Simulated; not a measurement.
Which YAML input does this script hand to the engine? (Python API)

`si2ni.py`
```python
"""Bands of Si2Ni along a path through the zone."""

from pathlib import Path

import dft as az
import numpy as np
from pymatgen.core import Lattice, Structure
from pymatgen.io.ase import AseAtomsAdaptor

pmg_structure = Structure(
    Lattice([(0.0, 2.703, 2.703), (2.703, 0.0, 2.703), (2.703, 2.703, 0.0)]),
    ["Si", "Si", "Ni"],
    [
        (0.25, 0.25, 0.25),
        (0.75, 0.75, 0.75),
        (0.0, 0.0, 0.0),
    ],
)
xtal = az.Crystal.from_ase(AseAtomsAdaptor.get_atoms(pmg_structure)).moments(Ni=1.5)

# vertices of the path, as fractions of the reciprocal vectors
path = [
    ("K", (0.375, 0.375, 0.75)),
    ("G", (0.0, 0.0, 0.0)),
    ("L", (0.5, 0.5, 0.5)),
    ("W", (0.5, 0.25, 0.75)),
    ("X", (0.5, 0.0, 0.5)),
]
calculation = (
    xtal.calculation()
    .spin("collinear")
    .kpoints(9, 9, 9)
    .functional("r2scan", dispersion="D3(BJ)")
    .occupations(az.OccupationsMethod.FERMI_DIRAC)
    .band_structure([point for _, point in path], intervals=10)
    .scf(extra_bands=10)
    .bader_charges()
    .density()
    .potential()
    .electron_localization_function()
    .output_files(volumetric_format="npy")
)
res = calculation.run()
r = res.report

print("%-22s %14.5f eV" % ("F = E - TS", r["free_energy_ev"]))
print("%-22s %14.5f eV" % ("E", r["internal_energy_ev"]))
print("%-22s %14.5f eV" % ("Harris-Foulkes", r["harris_foulkes_ev"]))
print("%-22s %14.5f eV" % ("Fermi level", r["fermi_energy_ev"]))

charges = res.bader_charges()
for atom in charges.atoms:
    print(f"Bader charge {atom.symbol:2s} {atom.partial_charge_e:+.3f} e")

folder = Path(res.write_results("fields"))
print("densities in e/A^3, potentials in eV, ELF without unit")
for name in sorted(p.name for p in folder.glob("*.npy")):
    field = np.load(folder / name)
    print(f"{name:16s} {str(field.shape):16s} min {field.min():10.4f}  mean {field.mean():10.4f}  max {field.max():10.4f}")

bands = res.band_structure()
fermi = bands.fermi_energy_ev
print(f"zero of the bands: {fermi:.3f} eV, the Fermi level found on the SCF mesh")
for spin, channel in enumerate(bands.channels):
    levels = channel.eigenvalues_ev - fermi
    crossing = [b for b in range(levels.shape[1]) if levels[:, b].min() < 0 < levels[:, b].max()]
    print(f"channel {spin}: bands that cross the Fermi level on this path:", [b + 1 for b in crossing] or "none")
    shown = crossing or sorted(np.argsort(np.abs(levels).min(axis=0))[:2])
    for k, row in zip(bands.kpoints_frac, levels[:, shown]):
        print(f"{k[0]:7.3f} {k[1]:7.3f} {k[2]:7.3f}  ", " ".join(f"{e:8.3f}" for e in row))
```

```console
$ python si2ni.py
DeckWarning: basis.ecutwfc = 500 eV, auto-derived from the records' recommended cutoffs: set by Si (their level for a meta-GGA)
DeckWarning: the engine holds no damping parameters fitted to this dispersion correction and functional, so the run takes those fitted to r2scan beside the three-body term, which d3bj leaves out (hamiltonian.dispersion, under Limitations)
RunWarning: the starting moments were not kept: the SCF closed with an absolute magnetisation of 1.3e-5 μB, where they sum to 1.5 μB in size (1 site). That is at most 0.1 of that sum. Measured as [...]
F = E - TS                -7125.11089 eV
E                         -7125.07925 eV
Harris-Foulkes            -7125.11089 eV
Fermi level                  13.31600 eV
Bader charge Si +0.460 e
Bader charge Si +0.460 e
Bader charge Ni -0.920 e
densities in e/A^3, potentials in eV, ELF without unit
elf.npy          (30, 30, 30)     min     0.0099  mean     0.4155  max     0.7737
elf_dn.npy       (30, 30, 30)     min     0.0099  mean     0.4155  max     0.7737
elf_up.npy       (30, 30, 30)     min     0.0099  mean     0.4155  max     0.7737
rho.npy          (30, 30, 30)     min     0.0291  mean     0.6583  max    60.6426
rho_spin.npy     (30, 30, 30)     min    -0.0000  mean     0.0000  max     0.0000
v_es.npy         (30, 30, 30)     min   -66.7743  mean     3.5237  max    15.5772
v_tot_dn.npy     (30, 30, 30)     min   -90.3451  mean    -8.6009  max    12.0655
v_tot_up.npy     (30, 30, 30)     min   -90.3445  mean    -8.6009  max    12.0656
zero of the bands: 13.316 eV, the Fermi level found on the SCF mesh
channel 0: bands that cross the Fermi level on this path: [11, 12, 13, 14]
  0.375   0.375   0.750     -3.604   -3.149   -2.877    0.251
  0.338   0.338   0.675     -3.464   -3.176   -2.535    0.456
  0.300   0.300   0.600     -3.274   -3.267   -2.092    0.696
  0.263   0.263   0.525     -3.392   -3.026   -1.550    1.002
  0.225   0.225   0.450     -3.524   -2.708   -0.913    1.399
  0.188   0.188   0.375     -3.103   -2.309   -0.192    1.899
  0.150   0.150   0.300     -2.239   -1.815    0.588    1.976
  0.113   0.113   0.225     -1.251   -1.224    1.357    1.429
  0.075   0.075   0.150     -0.574   -0.186    1.075    1.805
  0.037   0.037   0.075     -0.092    0.896    1.169    1.748
  0.000   0.000   0.000      0.011    1.730    1.730    1.730
  0.050   0.050   0.050     -0.060    1.108    1.448    1.448
  0.100   0.100   0.100     -0.509    0.769    1.022    1.022
  0.150   0.150   0.150     -1.264    0.593    0.593    0.869
  0.200   0.200   0.200     -2.002    0.166    0.166    1.097
  0.250   0.250   0.250     -2.628   -0.256   -0.256    1.352
  0.300   0.300   0.300     -3.122   -0.666   -0.666    1.593
  0.350   0.350   0.350     -3.487   -1.046   -1.046    1.797
  0.400   0.400   0.400     -3.674   -1.370   -1.370    1.942
  0.450   0.450   0.450     -3.588   -1.598   -1.598    1.865
  0.500   0.500   0.500     -3.551   -1.682   -1.682    1.840
  0.500   0.475   0.525     -3.561   -1.809   -1.725    1.516
  0.500   0.450   0.550     -3.586   -2.103   -1.844    1.259
  0.500   0.425   0.575     -3.607   -2.420   -2.010    1.162
  0.500   0.400   0.600     -3.620   -2.682   -2.186    1.201
  0.500   0.375   0.625     -3.629   -2.885   -2.341    1.340
  0.500   0.350   0.650     -3.637   -3.050   -2.464    1.549
  0.500   0.325   0.675     -3.651   -3.192   -2.554    1.798
  0.500   0.300   0.700     -3.679   -3.312   -2.613    2.049
  0.500   0.275   0.725     -3.735   -3.394   -2.647    2.250
[... 2 lines left out ...]
  0.500   0.200   0.700     -3.788   -3.424   -2.704    1.375
  0.500   0.175   0.675     -3.788   -3.426   -2.761    0.964
  0.500   0.150   0.650     -3.788   -3.430   -2.843    0.604
  0.500   0.125   0.625     -3.788   -3.437   -2.950    0.299
  0.500   0.100   0.600     -3.789   -3.451   -3.076    0.051
  0.500   0.075   0.575     -3.789   -3.482   -3.205   -0.140
  0.500   0.050   0.550     -3.789   -3.554   -3.299   -0.275
  0.500   0.025   0.525     -3.789   -3.653   -3.340   -0.355
  0.500   0.000   0.500     -3.789   -3.701   -3.350   -0.382
channel 1: bands that cross the Fermi level on this path: [11, 12, 13, 14]
  0.375   0.375   0.750     -3.604   -3.149   -2.877    0.251
  0.338   0.338   0.675     -3.464   -3.176   -2.535    0.456
  0.300   0.300   0.600     -3.274   -3.267   -2.092    0.696
  0.263   0.263   0.525     -3.392   -3.026   -1.550    1.002
  0.225   0.225   0.450     -3.524   -2.708   -0.913    1.399
  0.188   0.188   0.375     -3.103   -2.309   -0.192    1.899
  0.150   0.150   0.300     -2.239   -1.815    0.588    1.976
  0.113   0.113   0.225     -1.251   -1.224    1.357    1.429
  0.075   0.075   0.150     -0.574   -0.186    1.075    1.805
  0.037   0.037   0.075     -0.092    0.896    1.170    1.748
  0.000   0.000   0.000      0.011    1.730    1.730    1.730
  0.050   0.050   0.050     -0.060    1.108    1.448    1.448
  0.100   0.100   0.100     -0.509    0.769    1.022    1.022
  0.150   0.150   0.150     -1.264    0.593    0.593    0.869
  0.200   0.200   0.200     -2.002    0.166    0.166    1.097
  0.250   0.250   0.250     -2.628   -0.256   -0.256    1.352
  0.300   0.300   0.300     -3.122   -0.666   -0.666    1.593
  0.350   0.350   0.350     -3.487   -1.046   -1.046    1.797
  0.400   0.400   0.400     -3.674   -1.370   -1.370    1.942
  0.450   0.450   0.450     -3.588   -1.598   -1.598    1.865
  0.500   0.500   0.500     -3.551   -1.682   -1.682    1.840
  0.500   0.475   0.525     -3.561   -1.809   -1.725    1.516
  0.500   0.450   0.550     -3.586   -2.103   -1.844    1.259
  0.500   0.425   0.575     -3.607   -2.420   -2.010    1.162
  0.500   0.400   0.600     -3.620   -2.682   -2.186    1.201
  0.500   0.375   0.625     -3.629   -2.885   -2.341    1.340
  0.500   0.350   0.650     -3.637   -3.050   -2.464    1.549
  0.500   0.325   0.675     -3.651   -3.192   -2.554    1.798
  0.500   0.300   0.700     -3.679   -3.312   -2.613    2.049
  0.500   0.275   0.725     -3.735   -3.394   -2.647    2.250
  0.500   0.250   0.750     -3.787   -3.422   -2.658    2.330
  0.500   0.225   0.725     -3.787   -3.422   -2.670    1.832
  0.500   0.200   0.700     -3.787   -3.424   -2.704    1.375
  0.500   0.175   0.675     -3.788   -3.426   -2.761    0.964
  0.500   0.150   0.650     -3.788   -3.430   -2.843    0.604
  0.500   0.125   0.625     -3.788   -3.437   -2.950    0.299
  0.500   0.100   0.600     -3.788   -3.451   -3.076    0.051
  0.500   0.075   0.575     -3.789   -3.482   -3.205   -0.140
  0.500   0.050   0.550     -3.789   -3.554   -3.299   -0.275
  0.500   0.025   0.525     -3.789   -3.653   -3.340   -0.355
  0.500   0.000   0.500     -3.789   -3.701   -3.350   -0.382
```
(Warnings from the package without file and line, shortened.)

`input.yaml`:
```yaml
crystal:
  lattice:
    - [0.0, 2.703, 2.703]
    - [2.703, 0.0, 2.703]
    - [2.703, 2.703, 0.0]
  atoms:
    - { symbol: Si, position: [0.25, 0.25, 0.25] }
    - { symbol: Si, position: [0.75, 0.75, 0.75] }
    - { symbol: Ni, position: [0.0, 0.0, 0.0] }
kpoints:
  mp_grid: { grid: [9, 9, 9] }
  band_path:
    path:
      - [0.375, 0.375, 0.75]
      - [0.0, 0.0, 0.0]
      - [0.5, 0.5, 0.5]
      - [0.5, 0.25, 0.75]
      - [0.5, 0.0, 0.5]
    npoints: 10
hamiltonian:
  xc: r2scan
  dispersion: d3bj
magnetization:
  spin_polarized: true
  per_species: { Ni: 1.5 }
scf:
  n_extra_bands: 10
  occupations: { method: fermi_dirac }
output:
  write_density: true
  write_potential: true
  volumetric_format: npy
  elf: true
  bader: true
```

The program run on that file:
```console
$ dft run input.yaml --threads 1 --pin off --max-ram 3072MiB --backend cpu --events-out ev --progress --plain --runs-dir out
Warning: the engine holds no damping parameters fitted to this dispersion correction and functional, so the run takes those fitted to r2scan beside the three-body term, which d3bj leaves out (hamiltonian.dispersion, under Limitations)
scf.n_extra_bands = 10 over 13 filled bands (N_el = 26.0): the run solves 23 bands
Engine: dft, x86_64-unknown-linux-gnu
Pseudopotentials: kind: paw
Pseudopotential: Si, paw, valence charge 4, recommended cutoff 500 eV (meta_gga), Si.paw
Pseudopotential: Ni, paw, valence charge 18, recommended cutoff 500 eV (meta_gga), Ni.paw
Functional definition: r2SCAN
  parameter k0 = 0.174
  parameter k1 = 0.065
  parameter a1 = 4.9479
  exchange = r2scan_x(k0 = k0, k1 = k1, a1 = a1)
  correlation = r2scan_c
Crystal: 3 atoms, lattice volume = 39.497 Å³
Basis set: ecut = 500 eV, 965 PW (Γ), exchange–correlation on 120×120×120 points (64 copies of the dense FFT grid, shifted against one another)
Bands: 23, of which v1, the nominal top of the filled ones, is band 13 counted from 1 (12 counted from 0)
Symmetry: 48 space group operations
Space group: Fm-3m (ITA 225), of the structure as read, at distance tolerance 3.4e-5 Å
Magnetic group: BNS 225.116 (UNI 1618), of the structure as read, at distance tolerance 3.4e-5 Å
k-points: 35 of 729
Non-local potential: Si, projectors of the file, l = 0: 2, l = 1: 2, l = 2: 2
Non-local potential: Ni, projectors of the file, l = 0: 3, l = 1: 2, l = 2: 3, l = 3: 1
PAW form: soft (Blöchl's): semilocal exchange-correlation on the pseudo side does not see the compensation charge
PAW frozen core: Si, regenerated for the run's functional (the file was generated under x = pbe(κ = 0.804, μ = 0.2195149727645171), c = pbe(β = 0.06672455060314922))
PAW frozen core: Ni, regenerated for the run's functional (the file was generated under x = pbe(κ = 0.804, μ = 0.2195149727645171), c = pbe(β = 0.06672455060314922))
PAW one-centre angular grid: Si, 302 points (default); XC on 160 Gauss nodes
PAW one-centre angular grid: Ni, 590 points (default); XC on 160 Gauss nodes
Initial density: superposition of atomic densities (chi_scale 0.1, normalization cell)
Starting moments: Σ|m| = 1.5 μB on 1 of 3 sites
Initial wavefunctions: pseudopotential atomic-orbital guess
Functional: x = r2scan, c = r2scan; τ floored in thin density (d = 2e-4 eV/Å³)
SCF iter   1: F=—  HF=-7122.697966 eV  |F-HF|=—  |Δ(HF+E_count)|=         —  Δρ=7.45e-2 (↑7.45e-2 ↓4.05e-2)  dr2=1.22e0  dr2_τ=2.27e-2  dr2_m=8.80e-1  M=0.366 μB ∫|m|=1.044 μB  β_m=0.40  ethr=3.10e-3  ⟨swp⟩=5.8  Hψ=7963  notcnv=0  defer=38
Mixer restart at iter 1: flushing history
preconditioner: auto → Kerker (q_TF=auto, 2.545 Å⁻¹)  [metal: Δε(μ)=0.121 eV  Ē_g=12.999 eV  σ=0.100 eV  W_gap=0.29  n_scr=14 (ndim 8)  ℏωp=25.1 eV  f_vac=0.000  D(μ)=0.56/eV (n_scr^D=0)]
spin=Collinear: Kerker preconditioning applied to the charge; magnetization (m = ρ↑ − ρ↓) channel mixes plain (no charge-response kernel on spin).
SCF iter   2: F=—  HF=-7122.990161 eV  |F-HF|=—  |Δ(HF+E_count)|=   2.92e-1  Δρ=6.12e-2 (↑3.04e-2 ↓6.12e-2)  dr2=1.21e0  dr2_τ=4.53e-3  dr2_m=6.21e-1  M=0.312 μB ∫|m|=0.822 μB  β_m=0.41  ethr=3.10e-3  ⟨swp⟩=3.0  Hψ=3142  notcnv=0  defer=184  κ⁻¹=1.0e0(r=1)
SCF iter   3: F=—  HF=-7123.575150 eV  |F-HF|=—  |Δ(HF+E_count)|=   5.85e-1  Δρ=5.12e-2 (↑2.75e-2 ↓5.12e-2)  dr2=9.57e-1  dr2_τ=2.04e-3  dr2_m=4.50e-1  M=0.292 μB ∫|m|=0.749 μB  β_m=0.30  ethr=3.10e-3  ⟨swp⟩=2.0  Hψ=2093  notcnv=0  defer=156  κ⁻¹=1.5e-2(r=2)
SCF iter   4: F=—  HF=-7125.010088 eV  |F-HF|=—  |Δ(HF+E_count)|=    1.43e0  Δρ=9.71e-3 (↑9.71e-3 ↓8.94e-3)  dr2=1.72e-1  dr2_τ=1.57e-4  dr2_m=1.02e-2  M=0.078 μB ∫|m|=0.303 μB  β_m=0.37  ethr=3.10e-3  ⟨swp⟩=3.0  Hψ=3334  notcnv=0  defer=190  κ⁻¹=6.3e-4(r=3)
SCF iter   5: F=—  HF=-7124.980395 eV  |F-HF|=—  |Δ(HF+E_count)|=         —  Δρ=5.58e-3 (↑5.58e-3 ↓4.58e-3)  dr2=2.33e-2  dr2_τ=1.69e-4  dr2_m=3.96e-3  M=0.030 μB ∫|m|=0.168 μB  β_m=0.30  ethr=6.63e-4  ⟨swp⟩=2.9  Hψ=3373  notcnv=0  defer=195
Mixer restart at iter 5: flushing history
SCF iter   6: F=—  HF=-7125.020708 eV  |F-HF|=—  |Δ(HF+E_count)|=   4.03e-2  Δρ=6.79e-3 (↑6.79e-3 ↓3.88e-3)  dr2=1.60e-2  dr2_τ=6.61e-5  dr2_m=3.12e-3  M=0.029 μB ∫|m|=0.144 μB  β_m=0.30  ethr=8.97e-5  ⟨swp⟩=1.7  Hψ=1727  notcnv=0  defer=195  κ⁻¹=1.0e0(r=1)
SCF iter   7: F=—  HF=-7125.048576 eV  |F-HF|=—  |Δ(HF+E_count)|=   2.79e-2  Δρ=6.30e-3 (↑6.30e-3 ↓2.92e-3)  dr2=1.28e-2  dr2_τ=5.76e-5  dr2_m=2.90e-3  M=0.027 μB ∫|m|=0.128 μB  β_m=0.42  ethr=6.17e-5  ⟨swp⟩=2.3  Hψ=2062  notcnv=0  defer=195  κ⁻¹=3.1e-2(r=2)
SCF iter   8: F=—  HF=-7125.105907 eV  |F-HF|=—  |Δ(HF+E_count)|=   5.73e-2  Δρ=5.09e-3 (↑5.09e-3 ↓1.01e-3)  dr2=9.32e-3  dr2_τ=1.84e-5  dr2_m=2.19e-3  M=0.019 μB ∫|m|=0.066 μB  β_m=0.70  ethr=4.91e-5  ⟨swp⟩=2.0  Hψ=2987  notcnv=0  defer=195  κ⁻¹=2.5e-3(r=3)
SCF iter   9: F=—  HF=-7125.109646 eV  |F-HF|=—  |Δ(HF+E_count)|=   3.74e-3  Δρ=1.68e-3 (↑1.68e-3 ↓1.61e-3)  dr2=2.41e-3  dr2_τ=1.83e-6  dr2_m=2.49e-6  M=0.006 μB ∫|m|=0.013 μB  β_m=0.58  ethr=3.59e-5  ⟨swp⟩=2.2  Hψ=2752  notcnv=0  defer=195  κ⁻¹=3.0e-4(r=4)
SCF iter  10: F=—  HF=-7125.110054 eV  |F-HF|=—  |Δ(HF+E_count)|=   4.08e-4  Δρ=1.03e-3 (↑9.73e-4 ↓1.03e-3)  dr2=8.54e-4  dr2_τ=9.02e-7  dr2_m=1.99e-6  M=0.004 μB ∫|m|=0.005 μB  β_m=0.30  ethr=9.28e-6  ⟨swp⟩=1.0  Hψ=2002  notcnv=0  defer=191  κ⁻¹=3.0e-4(r=5)
SCF iter  11: F=—  HF=-7125.110696 eV  |F-HF|=—  |Δ(HF+E_count)|=   6.42e-4  Δρ=7.91e-4 (↑7.91e-4 ↓7.36e-4)  dr2=6.30e-4  dr2_τ=4.14e-7  dr2_m=3.81e-6  M=-0.000 μB ∫|m|=0.005 μB  β_m=0.30  ethr=3.29e-6  ⟨swp⟩=2.4  Hψ=2278  notcnv=0  defer=191  κ⁻¹=3.7e-5(r=6)
SCF iter  12: F=—  HF=-7125.110745 eV  |F-HF|=—  |Δ(HF+E_count)|=   4.96e-5  Δρ=6.68e-4 (↑6.68e-4 ↓6.58e-4)  dr2=4.78e-4  dr2_τ=3.43e-7  dr2_m=3.54e-6  M=-0.000 μB ∫|m|=0.005 μB  β_m=0.30  ethr=2.42e-6  ⟨swp⟩=1.0  Hψ=1610  notcnv=0  defer=191  κ⁻¹=1.2e-6(r=7)
[... 9 lines left out ...]
SCF iter  22: F=-7125.110887 eV  HF=-7125.110887 eV  |F-HF|=2.60e-10  |Δ(HF+E_count)|=  7.27e-10  Δρ=6.53e-7 (↑2.14e-7 ↓6.53e-7)  dr2=2.31e-10  dr2_τ=6.16e-13  dr2_m=1.87e-11  M=0.000 μB ∫|m|=0.000 μB  ethr=1.34e-12  ⟨swp⟩=2.1  Hψ=2815  notcnv=0
SCF 1 converged in 22 iterations: F = -7125.110887 eV  dr2 = 2.31e-10
  greatest PAW one-centre occupation: 1.000 electrons in one spin orbital (limit 2), on the Ni atom at site 2 (counted from 0), in its partial waves of l = 1
WARN: the starting moments were not kept: the SCF closed with an absolute magnetisation of 1.3e-5 μB, where they sum to 1.5 μB in size (1 site). That is at most 0.1 of that sum. Measured as dr2_m measures the in/out step, that magnetisation stands 2.8e-10 eV from none, at or under the dr2_threshold of 1.0e-7 eV: it is no larger than a step whose dr2_m would [...]
this state was not tested for a lower state beside it, because the mixer in use, unlike msr1, does not test its closes by its own steps (another_mixer; see scf.mixing.algorithm and scf.lower_state_search)
NSCF: frozen V_eff on 41 k-points
SCF converged after 22 iterations
Magnetization: 0.0000 μB (13.0000 up, 13.0000 down)
Absolute magnetization: 0.0000 μB (∫|ρ↑−ρ↓|, with the PAW one-centre terms)
Spin contamination: 0.0000 ħ² per cell (⟨S²⟩ above its minimum at these occupations)
Per-site moments (μB) at R_I (Å): [(1.2820886277975165e-7, 0.9656074999021018), (1.2820886259826544e-7, 0.9656074999021016), (8.641860601197091e-6, 0.9656074999021016)]
Free energy (F): -7125.110887 eV
Harris-Foulkes:  -7125.110887 eV  (|F-HF|=2.60e-10)
Internal energy: -7125.079254 eV  (E = F + TS)
E sigma→0 (E₀):  -7125.095070 eV
Entropy (-TS):   -0.031634 eV (-10.545 meV/atom)
Fermi energy:    13.316004 eV
--- Per-component energies (eV) ---
  E_band       = -370.451010
  E_kinetic    = 370.381477
  E_local      = -4912.463249  (includes V_loc(G=0)·N_el)
  E_nonlocal   = 681.482892
  E_hartree    = 2129.251862
  E_xc         = -185.878895
  E_vxc        = -223.595725  (∫ρ·V_xc dr)
  E_paw        = -2678.926621  (= ΣΔE_a)
  E_vpaw       = -558.296140  (= ΣTr[D̂ρ^β])
  E_aug_tail   = 0.000259  (compensation charges beyond the density's cutoff)
  E_vtau       = 13.534367  (kinetic-family band-sum trace: ∫τ·v_τ [+ j·A + Jᵃ·Aᵃ] dr)
  E_ewald      = -2527.848854
  E_disp       = -0.625190  (pairwise vdW)
  E_core_change = -0.452935  (= ΣΔE_core)
  E_smearing   = -0.031634  (= −TS)
  E_closure    = 0.000000  (closes the sum)
  Σ components = -7125.110887   (vs F -7125.110887, Δ=0.00e0)
--- Band table (eV; the first three rows and the last of 70) ---
  k-point 0 ↑: bands = ["-95.0911", "-54.0068", "-54.0068", "-54.0068", "-1.3502", "7.7825", "7.7825", "7.7825", "9.5362", "9.5362", "13.3267", "15.0458", "15.0458", "15.0458", "15.5580", "15.5580", "15.5580", "18.3643", "18.3643", "18.3643", "20.4120", "20.4120", "23.0738"]
  k-point 1 ↑: bands = ["-95.0911", "-54.0069", "-54.0068", "-54.0068", "-1.1572", "7.4031", "7.8439", "7.8439", "9.5028", "9.5028", "12.6491", "14.0849", "14.2427", "14.2427", "16.2957", "16.2957", "17.3532", "17.7784", "17.7784", "18.1100", "21.6861", "21.6861", "23.9083"]
  k-point 2 ↑: bands = ["-95.0911", "-54.0073", "-54.0069", "-54.0069", "-0.5841", "6.3554", "7.9983", "7.9983", "9.4567", "9.4567", "11.0200", "13.2933", "13.2933", "14.5264", "16.0036", "16.0036", "17.2405", "18.5825", "18.5825", "19.4045", "23.9492", "23.9492", "26.1973"]
  k-point 34 ↓: bands = ["-95.0912", "-54.0076", "-54.0075", "-54.0072", "3.2879", "4.1527", "6.0445", "6.3622", "9.1833", "9.3659", "9.6583", "9.9408", "10.6845", "15.1328", "15.9914", "17.8639", "19.6228", "21.8708", "22.6590", "25.1585", "25.9182", "26.3568", "27.1520"]
--- Bader charges: 3 sites ---
  site symbol  charge [e]  shift [e]    m [muB]
     0     Si      0.4601     0.0064     0.0000
     1     Si      0.4601     0.0064     0.0000
     2     Ni     -0.9202     0.0128     0.0000
  estimated error of the sums over rays = 6.9e-4 e
```

Notes:
- Absolute energies stand on the zero of these potentials, so only differences at equal settings mean something. A total without «per atom» is that of the whole cell that was run.
- The SCF didn't keep the moments it started from (some shrank, vanished or turned); what is printed is the state reached.
- Dispersion corrections can be off by several per cent in the lattices of metals, and by several GPa in the pressure at a fixed cell.
- The mesh is modest for a metal, so energies can be off by several to tens of meV an atom and pressures by half a GPa or more; differences at equal mesh fare better.
- The zero of the levels is a convention of the potentials, so an absolute Fermi energy is no work function.
- r2SCAN tends to overestimate the moments of itinerant magnets.
- Densities and potentials on the grid are those of the valence electrons, and inside the cores they hang on the potentials used.
- The starting cell is as deposited in a crystallographic database; the results hold for this polymorph, which needn't be the stable one.
- Gaps and levels are Kohn-Sham values on a finite set of k-points.
- Run time: 74 s on 1 thread of Intel(R) Xeon(R) Platinum 8175M CPU @ 2.50GHz (Skylake/Cascade Lake) (shared host), peak memory 0.61 GiB.
